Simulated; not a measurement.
Crystal: KLuO3.

```xyz
5
Lattice="4.3756 0.0000 0.0000 0.0000 4.3756 0.0000 0.0000 0.0000 4.3756" Properties=species:S:1:pos:R:3 pbc="T T T"
Lu    2.1878    2.1878    2.1878
K     0.0000    0.0000    0.0000
O     0.0000    2.1878    2.1878
O     2.1878    0.0000    2.1878
O     2.1878    2.1878    0.0000
```

The cell comes from a database or a generator and needn't be the stable form of this composition.

```yaml
Program: an electronic-structure code
Task: relaxation of cell and atoms
Functional: r2SCAN
Dispersion: D3(BJ)-ATM
Potentials_or_basis: built-in PAW
Cutoff: "500 eV (not typed: the program's choice for these potentials)"
k_mesh: 6 × 6 × 6
Occupations: fermi-dirac, width 0.05 eV
Spin: no spin polarisation
```

At the start: volume 16.76 Å³/atom.

Task: How do energy, volume and symmetry change on relaxing?

Result: It ends after 5 steps and the volume is 15.36 Å³/atom (-8.4 %); space group Pm-3m (No. 221, to 0.05 Å).

The path:
| step | energy change (eV) | largest force (eV/Å) | volume (Å³) |
| --- | --- | --- | --- |
| 1 | 0.0000 | 0.0000 | 83.78 |
| 2 | -0.1481 | 0.0000 | 77.13 |
| 3 | -0.1487 | 0.0000 | 76.73 |
| 4 | -0.1487 | 0.0000 | 76.78 |
| 5 | -0.1450 | 0.0000 | 76.78 |

Final structure:
```xyz
5
Lattice="4.2502 0.0000 0.0000 0.0000 4.2502 0.0000 0.0000 0.0000 4.2502" Properties=species:S:1:pos:R:3 pbc="T T T"
Lu    2.1251    2.1251    2.1251
K     0.0000    0.0000    0.0000
O     0.0000    2.1251    2.1251
O     2.1251    0.0000    2.1251
O     2.1251    2.1251    0.0000
```

Caveat: the plane-wave basis is chosen anew once the cell has moved, so the energies of steps on either side of that aren't comparable; pairwise dispersion overbinds metals, which lowers pressure and volume; the PAW data sets come from PBE, with cores solved anew for the run's functional, which leaves a small shift of forces and pressure.

Cost: the run behind this (5 atoms in its input) took 25 s of wall time on 2 threads of Arm Neoverse V2, with a peak memory of 0.53 GiB. Launch command: `dft run input.yaml --threads 2 --pin off --max-ram 5632MiB --backend cpu --events-out ev --progress --plain --runs-dir out`. The host was shared with other jobs. The program was a development build.
